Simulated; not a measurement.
# Molecular dynamics of Cs3SnTe3

input.yaml

```yaml
accuracy: low
crystal:
  lattice:
    - [8.97158, -7.388932, 0.0]
    - [8.97158, 7.388932, 0.0]
    - [-1.237019, 0.0, 10.487108]
  atoms:
    - { symbol: Cs, position: [0.3949096, 0.6050904, 0.75] }
    - { symbol: Cs, position: [0.6050904, 0.3949096, 0.25] }
    - { symbol: Cs, position: [0.0867911, 0.9132089, 0.75] }
    - { symbol: Cs, position: [0.9132089, 0.0867911, 0.25] }
    - { symbol: Cs, position: [0.4010973, 0.785459, 0.1341073] }
    - { symbol: Cs, position: [0.214541, 0.5989027, 0.3658926] }
    - { symbol: Cs, position: [0.5989027, 0.214541, 0.8658926] }
    - { symbol: Cs, position: [0.785459, 0.4010973, 0.6341074] }
    - { symbol: Cs, position: [0.808072, 0.7565694, 0.3126541] }
    - { symbol: Cs, position: [0.2434306, 0.191928, 0.1873459] }
    - { symbol: Cs, position: [0.191928, 0.2434306, 0.6873459] }
    - { symbol: Cs, position: [0.7565694, 0.808072, 0.8126541] }
    - { symbol: Sn, position: [0.4344572, 0.917984, 0.5453555] }
    - { symbol: Sn, position: [0.082016, 0.5655428, 0.9546445] }
    - { symbol: Sn, position: [0.5655428, 0.082016, 0.4546445] }
    - { symbol: Sn, position: [0.917984, 0.4344572, 0.0453555] }
    - { symbol: Te, position: [0.5794448, 0.0473282, 0.1896984] }
    - { symbol: Te, position: [0.9526718, 0.4205552, 0.3103016] }
    - { symbol: Te, position: [0.4205552, 0.9526718, 0.8103016] }
    - { symbol: Te, position: [0.0473282, 0.5794448, 0.6896984] }
    - { symbol: Te, position: [0.7905218, 0.0494269, 0.5754729] }
    - { symbol: Te, position: [0.9505731, 0.2094782, 0.9245271] }
    - { symbol: Te, position: [0.2094782, 0.9505731, 0.4245271] }
    - { symbol: Te, position: [0.0494269, 0.7905218, 0.0754729] }
    - { symbol: Te, position: [0.5488844, 0.6880999, 0.4775122] }
    - { symbol: Te, position: [0.3119001, 0.4511156, 0.0224878] }
    - { symbol: Te, position: [0.4511156, 0.3119001, 0.5224878] }
    - { symbol: Te, position: [0.6880999, 0.5488844, 0.9775122] }
basis:
  ecutwfc: 420.0
kpoints:
  mp_grid: { grid: [1, 1, 1] }
hamiltonian:
  xc: pbe
  dispersion: d3bj
scf:
  occupations: { method: fermi_dirac, width: 0.05 }
  lower_state_search: "off"
md:
  timestep: 3
  n_steps: 400
  ensemble: nvt_langevin
  temperature: 500.0
  initial_velocities: maxwell_boltzmann
  seed: 643722
  friction: 0.005
```

Launched with:

```bash
$ dft run input.yaml --threads 4 --pin off --max-ram 10240MiB --backend cpu --events-out ev --progress --plain --runs-dir out
```

It starts from an unrelaxed structure (largest force component 0.15 eV/Å).

Output, in part (step lines):

```
md step     0: t =     0.00 fs  T =   482.1 K  F+E_penalty+E_count = -175937.55285219 eV  E_kin = 1.745010 eV  (9 SCF iters)
md step     1: t =     3.00 fs  T =   471.6 K  F+E_penalty+E_count = -175937.55287201 eV  E_kin = 1.706940 eV  (7 SCF iters)
md step     2: t =     6.00 fs  T =   487.8 K  F+E_penalty+E_count = -175937.54865319 eV  E_kin = 1.765619 eV  (7 SCF iters)
md step     3: t =     9.00 fs  T =   518.6 K  F+E_penalty+E_count = -175937.54044566 eV  E_kin = 1.877032 eV  (7 SCF iters)
md step     4: t =    12.00 fs  T =   540.1 K  F+E_penalty+E_count = -175937.52789122 eV  E_kin = 1.954873 eV  (7 SCF iters)
md step     5: t =    15.00 fs  T =   548.8 K  F+E_penalty+E_count = -175937.51142265 eV  E_kin = 1.986196 eV  (5 SCF iters)
md step     6: t =    18.00 fs  T =   544.1 K  F+E_penalty+E_count = -175937.49049100 eV  E_kin = 1.969387 eV  (5 SCF iters)
md step     7: t =    21.00 fs  T =   526.2 K  F+E_penalty+E_count = -175937.46537122 eV  E_kin = 1.904491 eV  (5 SCF iters)
[... lines left out ...]
md step   400: t =  1200.00 fs  T =   530.3 K  F+E_penalty+E_count = -175935.73538816 eV  E_kin = 1.919395 eV  (7 SCF iters)
```

The steps, from the saved trajectory:

```json
{"time (fs)": "0", "T (K)": "482", "potential energy less start (eV)": "0.000"}
{"time (fs)": "39", "T (K)": "540", "potential energy less start (eV)": "0.290"}
{"time (fs)": "78", "T (K)": "404", "potential energy less start (eV)": "0.730"}
{"time (fs)": "117", "T (K)": "313", "potential energy less start (eV)": "1.138"}
{"time (fs)": "156", "T (K)": "424", "potential energy less start (eV)": "1.328"}
{"time (fs)": "195", "T (K)": "354", "potential energy less start (eV)": "1.447"}
{"time (fs)": "234", "T (K)": "455", "potential energy less start (eV)": "1.422"}
{"time (fs)": "273", "T (K)": "477", "potential energy less start (eV)": "1.198"}
{"time (fs)": "312", "T (K)": "474", "potential energy less start (eV)": "1.217"}
{"time (fs)": "351", "T (K)": "441", "potential energy less start (eV)": "1.063"}
{"time (fs)": "390", "T (K)": "322", "potential energy less start (eV)": "1.196"}
{"time (fs)": "429", "T (K)": "373", "potential energy less start (eV)": "1.361"}
{"time (fs)": "468", "T (K)": "388", "potential energy less start (eV)": "1.256"}
{"time (fs)": "507", "T (K)": "450", "potential energy less start (eV)": "1.181"}
{"time (fs)": "546", "T (K)": "421", "potential energy less start (eV)": "1.113"}
{"time (fs)": "585", "T (K)": "391", "potential energy less start (eV)": "1.129"}
{"time (fs)": "624", "T (K)": "473", "potential energy less start (eV)": "1.105"}
{"time (fs)": "663", "T (K)": "406", "potential energy less start (eV)": "1.468"}
{"time (fs)": "702", "T (K)": "422", "potential energy less start (eV)": "1.686"}
{"time (fs)": "741", "T (K)": "548", "potential energy less start (eV)": "1.424"}
{"time (fs)": "780", "T (K)": "571", "potential energy less start (eV)": "1.426"}
{"time (fs)": "819", "T (K)": "643", "potential energy less start (eV)": "1.633"}
{"time (fs)": "858", "T (K)": "562", "potential energy less start (eV)": "1.820"}
{"time (fs)": "897", "T (K)": "595", "potential energy less start (eV)": "1.895"}
{"time (fs)": "936", "T (K)": "478", "potential energy less start (eV)": "1.990"}
{"time (fs)": "975", "T (K)": "545", "potential energy less start (eV)": "1.903"}
{"time (fs)": "1014", "T (K)": "450", "potential energy less start (eV)": "1.880"}
{"time (fs)": "1053", "T (K)": "514", "potential energy less start (eV)": "1.816"}
{"time (fs)": "1092", "T (K)": "479", "potential energy less start (eV)": "2.012"}
{"time (fs)": "1131", "T (K)": "470", "potential energy less start (eV)": "1.912"}
{"time (fs)": "1170", "T (K)": "553", "potential energy less start (eV)": "1.880"}
```

All steps were run. A run of 1.2 ps of so small a system gives no equilibrium averages. Limits of this set-up: coarse k mesh, low accuracy level.

Mean squared displacements from the first frame to the last, about the centre of mass: Cs 0.38 Å², Sn 0.16 Å², Te 0.26 Å².

Last frame:

```xyz
28
Lattice="8.9716 -7.3889 0.0000 8.9716 7.3889 0.0000 -1.2370 0.0000 10.4871" Properties=species:S:1:pos:R:3
Cs 7.887 1.554 7.714
Cs 8.161 -1.202 2.612
Cs 7.516 6.415 8.159
Cs 8.889 -5.548 2.480
Cs 10.321 3.560 1.436
Cs 6.859 3.760 3.930
Cs 5.944 -3.514 9.554
Cs 9.408 -2.955 6.712
Cs 13.213 -0.009 3.229
Cs 3.903 -0.144 1.393
Cs 3.229 0.929 6.544
Cs 12.204 0.515 8.329
Sn 11.266 4.339 5.730
Sn 4.910 3.960 10.117
Sn 5.051 -3.475 4.743
Sn 12.326 -3.456 0.470
Te 5.084 -3.534 1.804
Te 11.991 -3.446 3.355
Te 11.634 4.499 8.590
Te 4.492 4.366 7.237
Te 6.519 -5.669 5.742
Te 9.747 -5.377 9.627
Te 9.586 6.339 4.833
Te 7.398 6.199 1.193
Te 10.080 1.646 5.063
Te 7.363 1.484 0.461
Te 6.002 -0.897 5.431
Te 9.447 -1.200 10.294
```

The run took 19 min on 4 threads of Intel(R) Xeon(R) Platinum 8488C (Sapphire Rapids), on a shared host, peak memory 1.5 GiB.
